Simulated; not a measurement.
# TaN: stress in a strained cell

TaN is deformed so: zz strain of -1 %. What stress and forces result, by LAPW, PAW and all-electron datasets made for the crystal?

Method: DFT LDA, scalar-relativistic.

**1. The structure to begin with**

Symmetry: P6/mmm, No. 191, hexagonal system. Conventional cell: a = 5.185 Å, b = 5.185 Å, c = 2.908 Å, α = 90.00°, β = 90.00°, γ = 120.00°. Ta (site symmetry 6/mmm) has 6 N at 2.59 Å and 2 Ta at 2.91 Å as nearest neighbours. Around Ta (site symmetry -6m2) lie 6 N at 2.09 Å. N (site symmetry mmm) has 6 Ta at 2.09 to 2.59 Å as nearest neighbours.

As a file:

```
Ta N
1.0
     5.18500    0.00000    0.00000
    -2.59250    4.49034    0.00000
     0.00000    0.00000    2.90800
Ta N
3 3
Cartesian
  0.0000 0.0000 0.0000
  0.0000 2.9936 1.4540
  2.5925 1.4968 1.4540
  2.5925 0.0000 0.0000
  1.2962 2.2452 0.0000
  -1.2962 2.2452 0.0000
```

Atoms are numbered in the order of the input: Ta1, Ta2, Ta3, N4, N5, N6.

**2. The deformed structure**

Space group P6/mmm before, P6/mmm after.

**3. LAPW, all electrons**

Input file input.yaml:

```yaml
crystal:
  lattice:
    - [5.1849992558, 0.0, 0.0]
    - [-2.5924996279, 4.4903410741, 0.0]
    - [0.0, 0.0, 2.87892]
  atoms:
    - { symbol: Ta, position: [0.0, 0.0, 0.0] }
    - { symbol: Ta, position: [0.3333333333, 0.6666666667, 0.5] }
    - { symbol: Ta, position: [0.6666666667, 0.3333333333, 0.5] }
    - { symbol: "N", position: [0.5, 0.0, 0.0] }
    - { symbol: "N", position: [0.5, 0.5, 0.0] }
    - { symbol: "N", position: [0.0, 0.5, 0.0] }
kpoints:
  mp_grid: { grid: [5, 5, 8] }
  band_path:
    path:
      - [0.0, 0.0, 0.0]
      - [0.5, 0.0, 0.0]
      - [0.3333333333, 0.3333333333, 0.0]
      - [0.0, 0.0, 0.0]
      - [0.0, 0.0, 0.5]
      - [0.5, 0.0, 0.5]
      - [0.3333333333, 0.3333333333, 0.5]
      - [0.0, 0.0, 0.5]
      - [0.5, 0.0, 0.5]
    npoints: 5
scf:
  occupations: { method: fermi_dirac, width: 0.03 }
hamiltonian:
  xc: lda
  pseudopotentials: { kind: all_electron, lapw: { basis_error: 0.0005 } }
output:
  forces: true
  stress: true
  eigenvalues: true
```

The run is started by

```console
$ dft run input.yaml --threads 2 --pin off --max-ram 8192MiB --backend cpu --events-out ev --progress --plain --runs-dir out
```

The program printed, cut to the lines that bear on the results:

```text
LAPW: plane waves up to 10.768 Å⁻¹, error target 5.0e-4 eV per atom; small_component_spin mean_spin; N in spheres of 0.873 Å, 7 of its electrons in bands, Dirac shells []; Ta in spheres of 1.204 Å, 45 of its electrons in bands, Dirac shells []
[...]
Pseudopotentials: kind: all_electron
Pseudopotential: Ta, LAPW, valence charge 45, Koelling and Harmon's equation, gaussian nucleus
Pseudopotential: N, LAPW, valence charge 7, Koelling and Harmon's equation, gaussian nucleus
Functional definition: SPW92
[...]
Crystal: 6 atoms, lattice volume = 67.028 Å³
Basis set: ecut = 441.76257693637655 eV, 1407 PW (Γ), exchange–correlation at level 2
Bands: 94, of which v1, the nominal top of the filled ones, is band 78 counted from 1 (77 counted from 0)
Symmetry: 24 space group operations
Space group: P6/mmm (ITA 191), of the structure as read, at distance tolerance 4.1e-5 Å
k-points: 25 of 200
[...]
SCF iter   1: F=—  HF=-1277411.435049 eV  |F-HF|=—  |Δ(HF+E_count)|=         —  Δρ=1.47e-1  dr2=1.81e1  ethr=1.16e-2  ⟨swp⟩=2.0  Hψ=14472  notcnv=0
[...]
the basis was enlarged: its passes take 1.3 MiB over the memory plan, 2 of 2 planned eigensolver slots
[...]
SCF iter  12: F=-1277404.658459 eV  HF=-1277404.658459 eV  |F-HF|=4.66e-9  |Δ(HF+E_count)|=   6.54e-8  Δρ=2.56e-6  dr2=5.06e-9  ethr=3.22e-11 (applied; sched 1.76e-11)  ⟨swp⟩=2.0  Hψ=7031  notcnv=0
[...]
NSCF: frozen V_eff on 41 k-points
SCF converged after 12 iterations
Free energy (F): -1277404.658459 eV
[...]
E sigma→0 (E₀):  -1277404.655858 eV
Entropy (-TS):   -0.005202 eV (-0.867 meV/atom)
Fermi energy:    24.588107 eV
[...]
--- Forces (eV/Å), atoms counted from 1 ---
  atom   1  Ta    -0.00000000     0.00000000     0.00000000
  atom   2  Ta    -0.00000000    -0.00000000    -0.00000000
  atom   3  Ta    -0.00000000     0.00000000     0.00000000
  atom   4  N     -0.00000000    -0.00000000     0.00000000
  atom   5  N      0.00000000     0.00000000     0.00000000
  atom   6  N      0.00000000     0.00000000     0.00000000
[...]
--- Stress (GPa, compression-positive) ---
       -1.580606       0.000000      -0.000000
        0.000000      -1.580606       0.000000
       -0.000000       0.000000       0.983002
  P = ⅓ Tr σ = -0.7261 GPa (-7.261 kbar)
--- Band table (eV; the first three rows and the last of 25) ---
[...]
```

Wall time 1.8 min (2 threads of Arm Neoverse V1, shared host); peak memory 0.83 GiB.

This run gives: pressure -0.73 GPa; no gap.

**4. PAW on the default files**

Input file input.yaml:

```yaml
crystal:
  lattice:
    - [5.1849992558, 0.0, 0.0]
    - [-2.5924996279, 4.4903410741, 0.0]
    - [0.0, 0.0, 2.87892]
  atoms:
    - { symbol: Ta, position: [0.0, 0.0, 0.0] }
    - { symbol: Ta, position: [0.3333333333, 0.6666666667, 0.5] }
    - { symbol: Ta, position: [0.6666666667, 0.3333333333, 0.5] }
    - { symbol: "N", position: [0.5, 0.0, 0.0] }
    - { symbol: "N", position: [0.5, 0.5, 0.0] }
    - { symbol: "N", position: [0.0, 0.5, 0.0] }
kpoints:
  mp_grid: { grid: [5, 5, 8] }
scf:
  occupations: { method: fermi_dirac, width: 0.03 }
hamiltonian:
  xc: lda
  pseudopotentials: { kind: paw }
output:
  forces: true
  stress: true
  eigenvalues: true
  efg: { contact_densities: true }
```

The run is started by

```console
$ dft run input.yaml --threads 2 --pin off --max-ram 8192MiB --backend cpu --events-out ev --progress --plain --runs-dir out
```

The program printed:

```text
Ta: output.efg is read without spin–orbit coupling, which moves field gradients at and beside such atoms by some per cent and up to a factor of two; PAW files take it under magnetization.noncollinear and magnetization.spin_orbit
Engine: dft
Pseudopotentials: kind: paw
Pseudopotential: Ta, paw, valence charge 13, recommended cutoff 420 eV (normal)
Pseudopotential: N, paw, valence charge 5, recommended cutoff 420 eV (normal)
Functional definition: SPW92
  exchange = slater_x
  correlation = pw_c
Crystal: 6 atoms, lattice volume = 67.028 Å³
Basis set: ecut = 420 eV, 1287 PW (Γ)
Bands: 33, of which v1, the nominal top of the filled ones, is band 27 counted from 1 (26 counted from 0)
Symmetry: 24 space group operations
Space group: P6/mmm (ITA 191), of the structure as read, at distance tolerance 4.1e-5 Å
k-points: 25 of 200
Non-local potential: Ta, projectors of the file, l = 0: 3, l = 1: 2, l = 2: 2, l = 3: 1
Non-local potential: N, projectors of the file, l = 0: 2, l = 1: 2, l = 2: 1
PAW form: soft (Blöchl's): semilocal exchange-correlation on the pseudo side does not see the compensation charge
PAW frozen core: Ta, regenerated for the run's functional, and the local potential with it (the file was generated under x = pbe(κ = 0.804, μ = 0.2195149727645171), c = pbe(β = 0.06672455060314922))
PAW frozen core: N, regenerated for the run's functional, and the local potential with it (the file was generated under x = pbe(κ = 0.804, μ = 0.2195149727645171), c = pbe(β = 0.06672455060314922))
PAW one-centre angular grid: Ta, 590 points (default); XC on 64 Gauss nodes
PAW one-centre angular grid: N, 110 points (default); XC on 64 Gauss nodes
Initial density: superposition of atomic densities (neutral atoms: chi_scale 0, normalization atom), corrected by the library's trained network
Initial wavefunctions: pseudopotential atomic-orbital guess
Functional: x = slater, c = lda
SCF iter   1: F=—  HF=-30175.069397 eV  |F-HF|=—  |Δ(HF+E_count)|=         —  Δρ=1.11e-2  dr2=1.42e-1  ethr=1.77e-3  ⟨swp⟩=6.0  Hψ=3451  notcnv=0
preconditioner: auto → Kerker (q_TF=auto, 2.632 Å⁻¹)  [metal: Δε(μ)=0.057 eV  Ē_g=9.290 eV  σ=0.030 eV  W_gap=0.43  n_scr=26 (ndim 8)  ℏωp=24.8 eV  f_vac=0.000  D(μ)=1.63/eV (n_scr^D=6)]
SCF iter   2: F=—  HF=-30175.048025 eV  |F-HF|=—  |Δ(HF+E_count)|=   2.14e-2  Δρ=4.47e-3  dr2=1.17e-2  ethr=2.62e-4  ⟨swp⟩=2.1  Hψ=1157  notcnv=0  defer=20
SCF iter   3: F=—  HF=-30175.045471 eV  |F-HF|=—  |Δ(HF+E_count)|=   2.55e-3  Δρ=1.97e-3  dr2=2.54e-3  ethr=2.16e-5  ⟨swp⟩=2.0  Hψ=913  notcnv=0  defer=25
SCF iter   4: F=—  HF=-30175.044820 eV  |F-HF|=—  |Δ(HF+E_count)|=   6.52e-4  Δρ=5.11e-4  dr2=1.45e-4  ethr=4.71e-6  ⟨swp⟩=2.0  Hψ=1099  notcnv=0  defer=25
SCF iter   5: F=—  HF=-30175.044782 eV  |F-HF|=—  |Δ(HF+E_count)|=   3.74e-5  Δρ=1.52e-4  dr2=8.98e-6  ethr=2.68e-7  ⟨swp⟩=2.0  Hψ=1161  notcnv=0  defer=25
SCF iter   6: F=—  HF=-30175.044779 eV  |F-HF|=—  |Δ(HF+E_count)|=   3.39e-6  Δρ=2.18e-5  dr2=3.88e-7  ethr=1.66e-8  ⟨swp⟩=2.8  Hψ=1344  notcnv=0  defer=25
SCF iter   7: F=-30175.044779 eV  HF=-30175.044779 eV  |F-HF|=1.17e-9  |Δ(HF+E_count)|=   4.47e-8  Δρ=2.53e-6  dr2=3.35e-9  ethr=1.85e-10  ⟨swp⟩=8.8  Hψ=3288  notcnv=0
SCF 1 converged in 7 iterations: F = -30175.044779 eV  dr2 = 3.35e-9
SCF converged after 7 iterations
Free energy (F): -30175.044779 eV
Harris-Foulkes:  -30175.044779 eV  (|F-HF|=1.17e-9)
Internal energy: -30175.039573 eV  (E = F + TS)
E sigma→0 (E₀):  -30175.042176 eV
Entropy (-TS):   -0.005205 eV (-0.868 meV/atom)
Fermi energy:    19.561536 eV
--- Per-component energies (eV) ---
  E_band       = -218.577637
  E_kinetic    = 1501.479227
  E_local      = -2069.474375  (includes V_loc(G=0)·N_el)
  E_nonlocal   = 202.468206
  E_hartree    = 704.470182
  E_xc         = -832.891450
  E_vxc        = -845.328661  (∫ρ·V_xc dr)
  E_paw        = -24802.578030  (= ΣΔE_a)
  E_vpaw       = -416.664319  (= ΣTr[D̂ρ^β])
  E_aug_tail   = 0.000790  (compensation charges beyond the density's cutoff)
  E_ewald      = -4879.530965
  E_core_change = 1.016840  (= ΣΔE_core)
  E_smearing   = -0.005205  (= −TS)
  E_closure    = 0.000000  (closes the sum)
  Σ components = -30175.044779   (vs F -30175.044779, Δ=0.00e0)
--- Forces (eV/Å), atoms counted from 1 ---
  atom   1  Ta     0.00000000     0.00000000     0.00000000
  atom   2  Ta    -0.00000000    -0.00000000    -0.00000000
  atom   3  Ta     0.00000000     0.00000000     0.00000000
  atom   4  N      0.00000000    -0.00000000     0.00000000
  atom   5  N     -0.00000000    -0.00000000     0.00000000
  atom   6  N     -0.00000000     0.00000000     0.00000000
  max |Σ_I F_I| component: 8.41e-30 eV/Å
--- Stress (GPa, compression-positive) ---
       -1.535918      -0.000000      -0.000000
       -0.000000      -1.535918       0.000000
       -0.000000       0.000000       1.164284
  P = ⅓ Tr σ = -0.6359 GPa (-6.359 kbar)
--- PAW observables at the nuclei: V_zz in 10²¹ V/m², potentials from the cell's mean, atoms counted from 1 ---
  atom   1  Ta V_zz =   -46.063359   η = 0.0000   by run symmetry: allowed
            electrostatic potential = -14499.729416 V   contact ρ = 8123623.622596 e/Å³
  atom   2  Ta V_zz =   -39.331216   η = 0.0000   by run symmetry: allowed
            electrostatic potential = -14500.172016 V   contact ρ = 8123678.645320 e/Å³
  atom   3  Ta V_zz =   -39.331216   η = 0.0000   by run symmetry: allowed
            electrostatic potential = -14500.172016 V   contact ρ = 8123678.645320 e/Å³
  atom   4  N  V_zz =    +3.004992   η = 0.7161   by run symmetry: allowed
            electrostatic potential = -528.999668 V   contact ρ = 1390.897734 e/Å³
  atom   5  N  V_zz =    +3.004992   η = 0.7161   by run symmetry: allowed
            electrostatic potential = -528.999668 V   contact ρ = 1390.897734 e/Å³
  atom   6  N  V_zz =    +3.004992   η = 0.7161   by run symmetry: allowed
            electrostatic potential = -528.999668 V   contact ρ = 1390.897734 e/Å³
--- Band table (eV; the first three rows and the last of 25) ---
  k-point 0: bands = ["-49.6136", "-49.5641", "-49.2370", "-16.5640", "-16.5640", "-16.1555", "-16.1555", "-15.9298", "-15.7903", "-15.7903", "-15.7874", "-14.9956", "1.1821", "4.5312", "4.5312", "9.1380", "12.2621", "12.2621", "13.3155", "13.3155", "13.9115", "16.4049", "16.4285", "16.4285", "16.9450", "17.3434", "18.1930", "18.1930", "20.3955", "20.3955", "20.6868", "21.7730", "21.7730"]
  k-point 1: bands = ["-49.6056", "-49.5563", "-49.2307", "-16.5387", "-16.5387", "-16.1294", "-16.1294", "-16.0914", "-15.9330", "-15.7864", "-15.7864", "-15.1057", "1.5496", "4.3573", "4.3573", "9.7323", "12.2691", "12.2691", "13.1890", "13.1890", "13.7761", "15.6374", "15.6374", "16.3696", "17.0252", "18.0378", "18.5446", "18.5446", "20.3006", "20.3006", "20.8692", "22.0681", "22.0681"]
  k-point 2: bands = ["-49.5862", "-49.5375", "-49.2155", "-16.4768", "-16.4768", "-16.4639", "-16.2712", "-16.0626", "-16.0626", "-15.7804", "-15.7804", "-15.3639", "2.4933", "3.9423", "3.9423", "11.2847", "12.0567", "12.0567", "12.6389", "13.0177", "13.0177", "14.8711", "14.8711", "17.2278", "17.5482", "18.7874", "18.7874", "19.3062", "19.3062", "19.8247", "21.3695", "22.6678", "22.6678"]
  k-point 24: bands = ["-49.5397", "-49.5298", "-49.1939", "-16.8784", "-16.8202", "-16.4377", "-16.2345", "-16.1130", "-15.9101", "-15.7848", "-15.7731", "-15.6913", "3.3006", "3.7233", "3.9860", "11.2279", "11.8603", "12.1985", "12.2333", "12.7977", "12.9223", "13.6927", "15.6312", "15.9354", "16.5879", "17.6132", "17.6894", "21.3511", "21.5322", "22.5006", "22.6338", "22.6767", "23.3202"]
```

It took 3.2 s on 2 threads of Arm Neoverse V1, shared host; peak memory 0.4 GiB.

Read from it: pressure -0.64 GPa; no gap; Vzz Ta1 -46.1 (η = 0.00), Ta2 -39.3 (η = 0.00), N4 3.00 (η = 0.72) (10²¹ V/m²).

(Continued in part 2 of 2.)
